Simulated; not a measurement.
# SiO2: the band gap up the ladder of functionals

Aim: see whether SiO2, database structure has a gap and how its size depends on the level of theory: PBE, r2SCAN, HSE06, PBE0, LDA, DDH-PBE0, LC-ωPBE.

Code: an electronic-structure code. PAW datasets, plane waves. (Simulation; spin polarisation is off.)

**1. The system as given**

The cell was relaxed beforehand with r2SCAN.

Space group P6_322 (No. 182), hexagonal; conventional cell a = 5.036 Å, c = 8.565 Å, 15.67 Å³ an atom. Si has 4 O at 1.60–1.61 Å; O has 2 Si at 1.61 Å; O has 2 Si at 1.60 Å.

The structure in full:

Space group P6_322 (No. 182). a = 5.036 Å, b = 5.036 Å, c = 8.565 Å, α = 90.00°, β = 90.00°, γ = 120.00°
```json
{"atom": "Si", "site": "4f", "symmetry": "3..", "x": "0.6667", "y": "0.3333", "z": "0.9370"}
{"atom": "O", "site": "6g", "symmetry": ".2.", "x": "0.0000", "y": "0.4132", "z": "0.0000"}
{"atom": "O", "site": "2c", "symmetry": "3.2", "x": "0.6667", "y": "0.3333", "z": "0.7500"}
```

**2. Band structure with PBE**

input.yaml

```yaml
crystal:
  lattice:
    - [5.0355478357, 0.0, 0.0]
    - [-2.5177739179, 4.3609123477, 0.0]
    - [0.0, 0.0, 8.5652423455]
  atoms:
    - { symbol: Si, position: [0.6666666667, 0.3333333333, 0.9370353742] }
    - { symbol: Si, position: [0.6666666667, 0.3333333333, 0.5629646258] }
    - { symbol: Si, position: [0.3333333333, 0.6666666667, 0.0629646258] }
    - { symbol: Si, position: [0.3333333333, 0.6666666667, 0.4370353742] }
    - { symbol: O, position: [0.0, 0.4131834325, 0.0] }
    - { symbol: O, position: [0.4131834325, 0.4131834325, 0.5] }
    - { symbol: O, position: [0.5868165675, 0.0, 0.5] }
    - { symbol: O, position: [0.5868165675, 0.5868165675, 0.0] }
    - { symbol: O, position: [0.0, 0.5868165675, 0.5] }
    - { symbol: O, position: [0.6666666667, 0.3333333333, 0.75] }
    - { symbol: O, position: [0.3333333333, 0.6666666667, 0.25] }
    - { symbol: O, position: [0.4131834325, 0.0, 0.0] }
kpoints:
  mp_grid: { grid: [6, 6, 4] }
  band_path:
    path:
      - [[0.0, 0.0, 0.0], [0.5, 5.928164948376e-18, -4.760526029318e-36], [0.3333333333333, 0.3333333333333, -3.173684019545e-36], [0.0, 0.0, 0.0], [1.217815934161e-52, -6.089079670806e-53, 0.5], [0.5, 5.928164948376e-18, 0.5], [0.3333333333333, 0.3333333333333, 0.5], [1.217815934161e-52, -6.089079670806e-53, 0.5]]
      - [[0.5, 5.928164948376e-18, 0.5], [0.5, 5.928164948376e-18, -4.760526029318e-36]]
      - [[0.3333333333333, 0.3333333333333, 0.5], [0.3333333333333, 0.3333333333333, -3.173684019545e-36]]
    npoints: 10
hamiltonian:
  xc: pbe
scf:
  occupations: { method: fermi_dirac, width: 0.02 }
  n_extra_bands: 7
output:
  forces: true
  stress: true
  eigenvalues: true
```

Started as:

```bash
$ dft run input.yaml --threads 8 --pin off --max-ram 20275MiB --backend cpu --events-out ev --progress --plain --runs-dir out
```

Standard output:

```text
Warning: RAYON_NUM_THREADS=8 ignored (pool sized by the plan → 8); use --threads N
scf.n_extra_bands = 7 over 32 filled bands (N_el = 64.0): the run solves 39 bands
Engine: dft, x86_64-unknown-linux-gnu
Pseudopotentials: kind: paw
Pseudopotential: Si, paw, valence charge 4, recommended cutoff 420 eV (normal), Si.paw
Pseudopotential: O, paw, valence charge 6, recommended cutoff 420 eV (normal), O.paw
Functional definition: PBE
  parameter kappa = 0.804
  parameter beta = 0.06672455060314922
  exchange = pbe_x(kappa = kappa, mu = beta*pi^2/3)
  correlation = pbe_c(beta = beta)
Crystal: 12 atoms, lattice volume = 188.089 Å³
Basis set: ecut = 420 eV, 3719 PW (Γ), exchange–correlation on 72×72×120 points (8 copies of the dense FFT grid, shifted against one another)
Bands: 39, of which v1, the nominal top of the filled ones, is band 32 counted from 1 (31 counted from 0)
Symmetry: 12 space group operations
Space group: P6322 (ITA 182), of the structure as read, at distance tolerance 5.7e-5 Å
k-points: 21 of 144 (time reversal used)
Non-local potential: Si, projectors of the file, l = 0: 2, l = 1: 2, l = 2: 2
Non-local potential: O, projectors of the file, l = 0: 2, l = 1: 2, l = 2: 1
PAW form: soft (Blöchl's): semilocal exchange-correlation on the pseudo side does not see the compensation charge
PAW one-centre angular grid: Si, 110 points (default); XC on 64 Gauss nodes
PAW one-centre angular grid: O, 110 points (default); XC on 64 Gauss nodes
Initial density: superposition of atomic densities (neutral atoms: chi_scale 0, normalization atom), corrected by the library's trained network
Initial wavefunctions: pseudopotential atomic-orbital guess
Functional: x = pbe(κ = 0.804, μ = 0.2195149727645171), c = pbe(β = 0.06672455060314922)
SCF iter   1: F=—  HF=-7096.285196 eV  |F-HF|=—  |Δ(HF+E_count)|=         —  Δρ=1.02e-3  dr2=9.83e-4  ethr=1.77e-3  ⟨swp⟩=8.8  Hψ=4558  notcnv=0
preconditioner: auto → Resta (q_TF=auto, 2.280 Å⁻¹)  ε∞=2.9  [insulator: Δε(μ)=5.570 eV  Ē_g=15.848 eV  σ=0.020 eV  W_gap=1.00  n_scr=36 (ndim 8)  ℏωp=21.7 eV  f_vac=0.280  D(μ)=0.00/eV (n_scr^D=0)  ε∞_Penn≈2.9]
SCF iter   2: F=—  HF=-7096.286522 eV  |F-HF|=—  |Δ(HF+E_count)|=   1.33e-3  Δρ=4.52e-4  dr2=1.07e-4  ethr=1.54e-6  ⟨swp⟩=3.1  Hψ=1865  notcnv=0  defer=42
SCF iter   3: F=—  HF=-7096.287205 eV  |F-HF|=—  |Δ(HF+E_count)|=   6.83e-4  Δρ=1.69e-4  dr2=2.46e-5  ethr=1.68e-7  ⟨swp⟩=2.0  Hψ=1427  notcnv=0  defer=42
SCF iter   4: F=—  HF=-7096.286818 eV  |F-HF|=—  |Δ(HF+E_count)|=   3.87e-4  Δρ=3.34e-5  dr2=1.35e-6  ethr=3.84e-8  ⟨swp⟩=2.0  Hψ=1488  notcnv=0  defer=42
SCF iter   5: F=—  HF=-7096.286819 eV  |F-HF|=—  |Δ(HF+E_count)|=   8.32e-7  Δρ=1.23e-5  dr2=2.30e-7  ethr=2.11e-9  ⟨swp⟩=2.0  Hψ=1287  notcnv=0  defer=42
SCF iter   6: F=-7096.286819 eV  HF=-7096.286819 eV  |F-HF|=1.35e-10  |Δ(HF+E_count)|=   3.43e-7  Δρ=3.04e-6  dr2=1.69e-8  ethr=1.56e-10  ⟨swp⟩=11.6  Hψ=3881  notcnv=0
SCF 1 converged in 6 iterations: F = -7096.286819 eV  dr2 = 1.69e-8
NSCF: frozen V_eff on 93 k-points
SCF converged after 6 iterations
Free energy (F): -7096.286819 eV
Harris-Foulkes:  -7096.286819 eV  (|F-HF|=1.35e-10)
Internal energy: -7096.286819 eV  (E = F + TS)
E sigma→0 (E₀):  -7096.286819 eV
Fermi energy:    3.530902 eV
--- Per-component energies (eV) ---
  E_band       = -400.736450
  E_kinetic    = 1612.861409
  E_local      = -4925.055494  (includes V_loc(G=0)·N_el)
  E_nonlocal   = 481.418561
  E_hartree    = 1842.978542
  E_xc         = -817.084225
  E_vxc        = -948.367114  (∫ρ·V_xc dr)
  E_paw        = -3326.074125  (= ΣΔE_a)
  E_vpaw       = -307.575657  (= ΣTr[D̂ρ^β])
  E_aug_tail   = 0.020972  (compensation charges beyond the density's cutoff)
  E_ewald      = -1965.352459
  E_smearing   = -0.000000  (= −TS)
  E_closure    = 0.000000  (closes the sum)
  Σ components = -7096.286819   (vs F -7096.286819, Δ=0.00e0)
--- Forces (eV/Å), atoms counted from 1 ---
  atom   1  Si    -0.00000000    -0.00000000     0.01313138
  atom   2  Si     0.00000000    -0.00000000    -0.01313138
  atom   3  Si     0.00000000     0.00000000    -0.01313138
  atom   4  Si    -0.00000000     0.00000000     0.01313138
  atom   5  O      0.12078394    -0.20920393     0.00000000
  atom   6  O     -0.12078394    -0.20920393    -0.00000000
  atom   7  O      0.24156789     0.00000000     0.00000000
  atom   8  O      0.12078394     0.20920393    -0.00000000
  atom   9  O     -0.12078394     0.20920393     0.00000000
  atom  10  O      0.00000000    -0.00000000     0.00000000
  atom  11  O     -0.00000000     0.00000000     0.00000000
  atom  12  O     -0.24156789    -0.00000000    -0.00000000
  max |Σ_I F_I| component: 5.55e-17 eV/Å
--- Stress (GPa, compression-positive) ---
        4.144296      -0.000000      -0.000000
        0.000000       4.144296       0.000000
        0.000000      -0.000000       4.025207
  P = ⅓ Tr σ = 4.1046 GPa (41.046 kbar)
--- Band table (eV; the first three rows and the last of 21) ---
  k-point 0: bands = ["-18.7345", "-18.3312", "-17.3280", "-16.6781", "-16.6561", "-16.6561", "-16.6452", "-16.6452", "-8.9901", "-7.7291", "-5.8467", "-5.0827", "-5.0475", "-5.0475", "-4.8657", "-4.8657", "-2.3412", "-1.8751", "-1.8751", "-1.5319", "-1.5319", "-1.2803", "-1.1980", "-1.1980", "-1.1553", "-1.1553", "-0.1245", "-0.0946", "-0.0946", "-0.0667", "0.6649", "0.6649", "6.3124", "8.5650", "9.0470", "9.6632", "10.1729", "10.1729", "10.6603"]
  k-point 1: bands = ["-18.6910", "-18.4150", "-17.2101", "-16.7601", "-16.6557", "-16.6532", "-16.6481", "-16.6455", "-8.8426", "-7.9768", "-5.6682", "-5.1547", "-5.0842", "-4.9600", "-4.9564", "-4.8230", "-2.2002", "-1.8683", "-1.8131", "-1.6226", "-1.5913", "-1.4522", "-1.1844", "-1.1800", "-1.1580", "-1.1563", "-0.1348", "-0.1128", "-0.0732", "0.1956", "0.4041", "0.7243", "6.5309", "7.8889", "9.6882", "9.8599", "9.9051", "10.3505", "10.6157"]
  k-point 2: bands = ["-18.5706", "-18.5706", "-16.9698", "-16.9698", "-16.6524", "-16.6524", "-16.6488", "-16.6488", "-8.4520", "-8.4520", "-5.3659", "-5.3659", "-5.0487", "-5.0487", "-4.8616", "-4.8616", "-1.8403", "-1.8403", "-1.7755", "-1.7755", "-1.7077", "-1.7077", "-1.1657", "-1.1657", "-1.1629", "-1.1629", "-0.0907", "-0.0907", "0.0818", "0.0818", "0.5362", "0.5362", "7.1080", "7.1080", "9.9836", "9.9836", "10.2497", "10.2497", "10.4712"]
  k-point 20: bands = ["-18.0684", "-18.0684", "-17.5900", "-17.5900", "-16.6952", "-16.6952", "-16.6871", "-16.6871", "-7.4825", "-7.4825", "-6.1901", "-6.1901", "-4.6890", "-4.6890", "-4.4909", "-4.4909", "-2.3820", "-2.3820", "-2.1342", "-2.1342", "-1.5664", "-1.5664", "-1.3761", "-1.3761", "-0.7288", "-0.7288", "-0.5094", "-0.5094", "0.0096", "0.0096", "0.1583", "0.1583", "9.3023", "9.3023", "9.6658", "9.6658", "9.7181", "9.7181", "10.9726"]
```

It took 4.7 s on 8 threads of an x86-64 CPU, shared host; peak memory 1.1 GiB.

Band energies at the special points (eV, zero at the top of v, the last band that the electrons fill by count):

| point | v−1 | v | c | c+1 |
| --- | --- | --- | --- | --- |
| Γ | -0.07 | -0.07 | 5.58 | 7.83 |
| M | -0.64 | -0.05 | 7.84 | 8.33 |
| K | -0.80 | -0.16 | 8.60 | 8.60 |
| A | -0.20 | -0.20 | 6.38 | 6.38 |
| L | -0.38 | -0.38 | 8.24 | 8.24 |
| H | -0.57 | -0.57 | 8.57 | 8.57 |

Bands v and c along the path (eV from the top of v):

```
distance (1/Å)  point      v     c
          0.00      Γ  -0.07  5.58
          0.22         -0.08  5.88
          0.43         -0.07  6.65
          0.65         -0.05  7.64
          0.72      M  -0.05  7.84
          0.80         -0.06  7.87
          0.93         -0.11  8.04
          1.05         -0.16  8.34
          1.14      K  -0.16  8.60
          1.22         -0.16  8.20
          1.47         -0.12  6.95
          1.72         -0.08  5.97
          1.97      Γ  -0.07  5.58
          2.08          0.00  5.66
          2.19         -0.03  5.89
          2.30         -0.14  6.24
          2.33      A  -0.20  6.38
          2.48         -0.22  6.49
          2.70         -0.30  7.04
          2.91         -0.36  7.83
          3.06      L  -0.38  8.24
          3.10         -0.38  8.25
          3.22         -0.44  8.31
          3.35         -0.53  8.45
          3.47      H  -0.57  8.57
          3.72         -0.45  7.85
          3.97         -0.29  6.96
          4.22         -0.20  6.42
          4.30      A  -0.20  6.38
          4.30      L  -0.38  8.24
          4.34         -0.33  8.17
          4.45         -0.19  7.99
          4.56         -0.09  7.88
          4.67      M  -0.05  7.84
          4.67      H  -0.57  8.57
          4.74         -0.44  8.52
          4.85         -0.28  8.51
          4.96         -0.18  8.56
          5.04      K  -0.16  8.60
```

PBE gives an indirect gap of 5.58 eV, from (0.00, 0.00, 0.20) to Γ; the least direct gap is 5.63 eV.

**3. Single point with r2SCAN**

The levels are read at the listed k-points alone.

Changes to input.yaml since step 2:

```diff
@@ -22,10 +22,15 @@
     path:
-      - [[0.0, 0.0, 0.0], [0.5, 5.928164948376e-18, -4.760526029318e-36], [0.3333333333333, 0.3333333333333, -3.173684019545e-36], [0.0, 0.0, 0.0], [1.217815934161e-52, -6.089079670806e-53, 0.5], [0.5, 5.928164948376e-18, 0.5], [0.3333333333333, 0.3333333333333, 0.5], [1.217815934161e-52, -6.089079670806e-53, 0.5]]
-      - [[0.5, 5.928164948376e-18, 0.5], [0.5, 5.928164948376e-18, -4.760526029318e-36]]
-      - [[0.3333333333333, 0.3333333333333, 0.5], [0.3333333333333, 0.3333333333333, -3.173684019545e-36]]
-    npoints: 10
+      - [0.0, 0.0, 0.0]
+      - [0.5, 0.0, 0.0]
+      - [0.3333333333, 0.3333333333, 0.0]
+      - [0.0, 0.0, 0.5]
+      - [0.5, 0.0, 0.5]
+      - [0.3333333333, 0.3333333333, 0.5]
+      - [0.0, 0.0, 0.2]
+      - [0.0, 0.0, 0.05]
+    npoints: 1
 hamiltonian:
-  xc: pbe
+  xc: r2scan
 scf:
-  occupations: { method: fermi_dirac, width: 0.02 }
+  occupations: { method: fixed }
   n_extra_bands: 7
```

Started as:

```bash
$ dft run input.yaml --threads 8 --pin off --max-ram 20275MiB --backend cpu --events-out ev --progress --plain --runs-dir out
```

Standard output, cut to the lines that bear on the results:

```text
Warning: RAYON_NUM_THREADS=8 ignored (pool sized by the plan → 8); use --threads N
scf.n_extra_bands = 7 over 32 filled bands (N_el = 64.0): the run solves 39 bands
[...]
[... 1 set-up line as earlier in the session ...]
Pseudopotential: Si, paw, valence charge 4, recommended cutoff 500 eV (meta_gga), Si.paw
Pseudopotential: O, paw, valence charge 6, recommended cutoff 500 eV (meta_gga), O.paw
Functional definition: r2SCAN
[...]
Crystal: 12 atoms, lattice volume = 188.089 Å³
[...]
  atom   5  O     -0.00042504     0.00073619     0.00000000
  atom   6  O      0.00042504     0.00073619    -0.00000000
  atom   7  O     -0.00085008    -0.00000000     0.00000000
  atom   8  O     -0.00042504    -0.00073619    -0.00000000
[...]
--- Stress (GPa, compression-positive) ---
       -0.003400       0.000000      -0.000000
        0.000000      -0.003400      -0.000000
        0.000000       0.000000       0.008927
  P = ⅓ Tr σ = 0.0007 GPa (0.007 kbar)
--- Band table (eV; the first three rows and the last of 21) ---
[...]
```

It took 4.7 s on 8 threads of an x86-64 CPU, shared host; peak memory 1.2 GiB.

Band energies at the special points (eV, zero at the top of v, the last band that the electrons fill by count):

| point | v−1 | v | c | c+1 |
| --- | --- | --- | --- | --- |
| Γ | -0.07 | -0.07 | 6.17 | 8.68 |
| M | -0.65 | -0.05 | 8.54 | 8.89 |
| K | -0.81 | -0.17 | 9.31 | 9.31 |
| A | -0.20 | -0.20 | 6.98 | 6.98 |
| L | -0.38 | -0.38 | 9.01 | 9.01 |
| H | -0.58 | -0.58 | 9.47 | 9.47 |

r2SCAN gives an indirect gap of 6.17 eV, from (0.00, 0.00, 0.20) to Γ; the least direct gap is 6.22 eV.

(Part 1 of 4 ends here.)
